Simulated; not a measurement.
**MnCo: equation of state with LDA**

MnCo:

```
CELL_PARAMETERS angstrom
2.85360 0.00000 0.00000
0.00000 2.85360 0.00000
0.00000 0.00000 2.85360
ATOMIC_POSITIONS crystal
Co 0.50000 0.50000 0.50000
Mn 0.00000 0.00000 0.00000
```

The cell comes from a database or a generator and needn't be the stable form of this composition.

```json
{
  "Program": "unnamed code",
  "Task": "equation of state",
  "Functional": "LDA",
  "Potentials or basis": "all-electron LAPW, scalar-relativistic",
  "Basis error allowed": "0.001 eV/atom",
  "k mesh": "9 × 9 × 9",
  "Occupations": "fermi-dirac, width 0.05 eV",
  "Spin": "collinear spin, ferromagnetic start",
  "Starting moments": "[2.0, 4.0] μB"
}
```

```yaml
Equilibrium_volume: "10.67 Å³/atom (rough: see the caveat)"
Bulk_modulus: 246 GPa (rough)
```

Energy against volume, from the lowest point:
```csv
volume (Å³/atom),energy (meV/atom)
10.921,0.00
11.154,11.15
11.386,28.45
11.618,51.05
11.851,78.29
12.083,109.75
12.316,144.94
```

All runs of the series together: 3 min on 2 threads of Intel(R) Xeon(R) Platinum 8259CL CPU @ 2.50GHz (Skylake/Cascade Lake), with other jobs on the host.

Caveat: the minimum lies near or beyond the end of the volumes run.
